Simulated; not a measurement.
**Molecular dynamics of Li$_{8}$Ga$_{4}$H$_{2}$Rh$_{4}$N**

The input (input.yaml):

```yaml
accuracy: low
crystal:
  lattice:
    - [5.94354, 0.0, 0.0]
    - [0.0, 5.94354, 0.0]
    - [0.0, 0.0, 18.457655]
  atoms:
    - { symbol: Li, position: [0.0, 0.0, 0.2151828] }
    - { symbol: Li, position: [0.25, 0.25, 0.1346804] }
    - { symbol: Ga, position: [0.25, 0.75, 0.1346804] }
    - { symbol: Rh, position: [0.0, 0.0, 0.0541781] }
    - { symbol: Li, position: [0.5, 0.5, 0.2151828] }
    - { symbol: Li, position: [0.75, 0.75, 0.1346804] }
    - { symbol: Ga, position: [0.75, 0.25, 0.1346804] }
    - { symbol: Rh, position: [0.5, 0.5, 0.0541781] }
    - { symbol: Li, position: [0.0, 0.5, 0.0541781] }
    - { symbol: Li, position: [0.25, 0.75, 0.2956852] }
    - { symbol: Ga, position: [0.25, 0.25, 0.2956852] }
    - { symbol: Rh, position: [0.0, 0.5, 0.2151828] }
    - { symbol: Li, position: [0.5, 0.0, 0.0541781] }
    - { symbol: Li, position: [0.75, 0.25, 0.2956852] }
    - { symbol: Ga, position: [0.75, 0.75, 0.2956852] }
    - { symbol: Rh, position: [0.5, 0.0, 0.2151828] }
    - { symbol: "N", position: [0.2517326, 0.4802988, 0.5038651] }
    - { symbol: H, position: [0.1171472, 0.4822714, 0.536372] }
    - { symbol: H, position: [0.3863181, 0.4783262, 0.536372] }
basis:
  ecutwfc: 420.0
kpoints:
  mp_grid: { grid: [2, 2, 1] }
hamiltonian:
  xc: pbesol
scf:
  occupations: { method: fermi_dirac, width: 0.15 }
  lower_state_search: "off"
md:
  timestep: 0.5
  n_steps: 500
  ensemble: nve
  initial_velocities: zero
  seed: 130480
  initial_site_velocities:
    - { site: 16, velocity: [0.0, 0.0, -0.010974] }
    - { site: 17, velocity: [0.0, 0.0, -0.010974] }
    - { site: 18, velocity: [0.0, 0.0, -0.010974] }
  constraints: [{ sites: [3, 7, 8, 12] }]
```

Command:

```bash
$ dft run input.yaml --threads 2 --pin off --max-ram 5120MiB --backend cpu --events-out ev --progress --plain --runs-dir out
```

It starts from an unrelaxed structure (largest force component 2.14 eV/Å).

Output, in part (step lines):

```
md step     0: t =     0.00 fs  T =    51.6 K  F+E_penalty+E_count = -42360.52823847 eV  E_kin = 0.099996 eV  conserved = -42360.42824251 eV  (15 SCF iters)
md step     1: t =     0.50 fs  T =    55.0 K  F+E_penalty+E_count = -42360.53496228 eV  E_kin = 0.106583 eV  conserved = -42360.42837912 eV  (6 SCF iters)
md step     2: t =     1.00 fs  T =    62.3 K  F+E_penalty+E_count = -42360.54956759 eV  E_kin = 0.120854 eV  conserved = -42360.42871317 eV  (7 SCF iters)
md step     3: t =     1.50 fs  T =    71.1 K  F+E_penalty+E_count = -42360.56686145 eV  E_kin = 0.137788 eV  conserved = -42360.42907392 eV  (8 SCF iters)
md step     4: t =     2.00 fs  T =    78.3 K  F+E_penalty+E_count = -42360.58116056 eV  E_kin = 0.151860 eV  conserved = -42360.42930061 eV  (8 SCF iters)
md step     5: t =     2.50 fs  T =    82.2 K  F+E_penalty+E_count = -42360.58877342 eV  E_kin = 0.159453 eV  conserved = -42360.42932061 eV  (4 SCF iters)
md step     6: t =     3.00 fs  T =    82.5 K  F+E_penalty+E_count = -42360.58917217 eV  E_kin = 0.160013 eV  conserved = -42360.42915957 eV  (3 SCF iters)
md step     7: t =     3.50 fs  T =    80.3 K  F+E_penalty+E_count = -42360.58467472 eV  E_kin = 0.155773 eV  conserved = -42360.42890146 eV  (4 SCF iters)
[... lines left out ...]
md step   499: t =   249.50 fs  T =   643.8 K  F+E_penalty+E_count = -42361.67718474 eV  E_kin = 1.248301 eV  conserved = -42360.42888402 eV  (4 SCF iters)
md step   500: t =   250.00 fs  T =   649.3 K  F+E_penalty+E_count = -42361.68765007 eV  E_kin = 1.258958 eV  conserved = -42360.42869226 eV  (7 SCF iters)
```

The steps, from the saved trajectory:

| time (fs) | T (K) | potential energy less start (eV) | conserved less start (meV/atom) |
| --- | --- | --- | --- |
| 0.0 | 52 | 0.000 | 0.00 |
| 8.0 | 124 | -0.142 | -0.06 |
| 16.0 | 211 | -0.310 | -0.02 |
| 24.0 | 325 | -0.531 | -0.03 |
| 32.0 | 444 | -0.762 | -0.05 |
| 40.0 | 564 | -0.994 | 0.00 |
| 48.0 | 801 | -1.453 | -0.06 |
| 56.0 | 1085 | -2.004 | -0.03 |
| 64.0 | 886 | -1.618 | -0.06 |
| 72.0 | 1027 | -1.894 | -0.12 |
| 80.0 | 1183 | -2.194 | -0.01 |
| 88.0 | 1157 | -2.144 | -0.05 |
| 96.0 | 1208 | -2.243 | -0.03 |
| 104.0 | 914 | -1.673 | -0.03 |
| 112.0 | 890 | -1.627 | -0.07 |
| 120.0 | 1077 | -1.988 | -0.02 |
| 128.0 | 1089 | -2.012 | -0.07 |
| 136.0 | 929 | -1.701 | -0.02 |
| 144.0 | 873 | -1.594 | -0.04 |
| 152.0 | 916 | -1.678 | -0.05 |
| 160.0 | 953 | -1.749 | -0.02 |
| 168.0 | 964 | -1.771 | -0.06 |
| 176.0 | 919 | -1.682 | -0.01 |
| 184.0 | 906 | -1.657 | -0.05 |
| 192.0 | 754 | -1.363 | -0.03 |
| 200.0 | 593 | -1.049 | -0.03 |
| 208.0 | 910 | -1.665 | -0.04 |
| 216.0 | 997 | -1.834 | -0.05 |
| 224.0 | 875 | -1.598 | -0.05 |
| 232.0 | 717 | -1.290 | -0.03 |
| 240.0 | 620 | -1.102 | -0.02 |
| 248.0 | 622 | -1.108 | -0.05 |

All steps were run. The conserved energy stayed within 0.12 meV per atom of its start (net change -0.024 meV per atom), so the integration is sound. A run of 0.25 ps of so small a system gives no equilibrium averages. Limits of this set-up: coarse k mesh, thin slab, slab without dipole correction, odd electron count without spin, low accuracy level.

Mean squared displacements from the first frame to the last: Li 0.23 Å², Ga 0.15 Å², Rh 0.05 Å², N 16.58 Å², H 17.47 Å².

Last frame:

```xyz
19
Lattice="5.9435 0.0000 0.0000 0.0000 5.9435 0.0000 0.0000 0.0000 18.4577" Properties=species:S:1:pos:R:3
Li -0.103 0.040 3.502
Li 1.473 1.509 2.147
Ga 1.466 4.463 2.175
Rh 0.000 0.000 1.000
Li 3.005 3.110 3.580
Li 4.448 4.367 2.132
Ga 4.437 1.557 2.282
Rh 2.972 2.972 1.000
Li 0.000 2.972 1.000
Li 1.264 4.917 5.308
Ga 1.706 1.526 5.016
Rh 0.001 3.130 3.813
Li 2.972 0.000 1.000
Li 3.824 1.510 6.138
Ga 4.358 4.530 5.036
Rh 2.982 -0.020 3.607
N 2.130 -0.587 7.219
H 1.782 -0.692 8.184
H 3.186 -0.501 7.417
```

Time of the run: 29 min on 2 threads of Intel(R) Xeon(R) CPU @ 2.60GHz (Ice Lake), with other jobs on the host, peak memory 1.4 GiB.
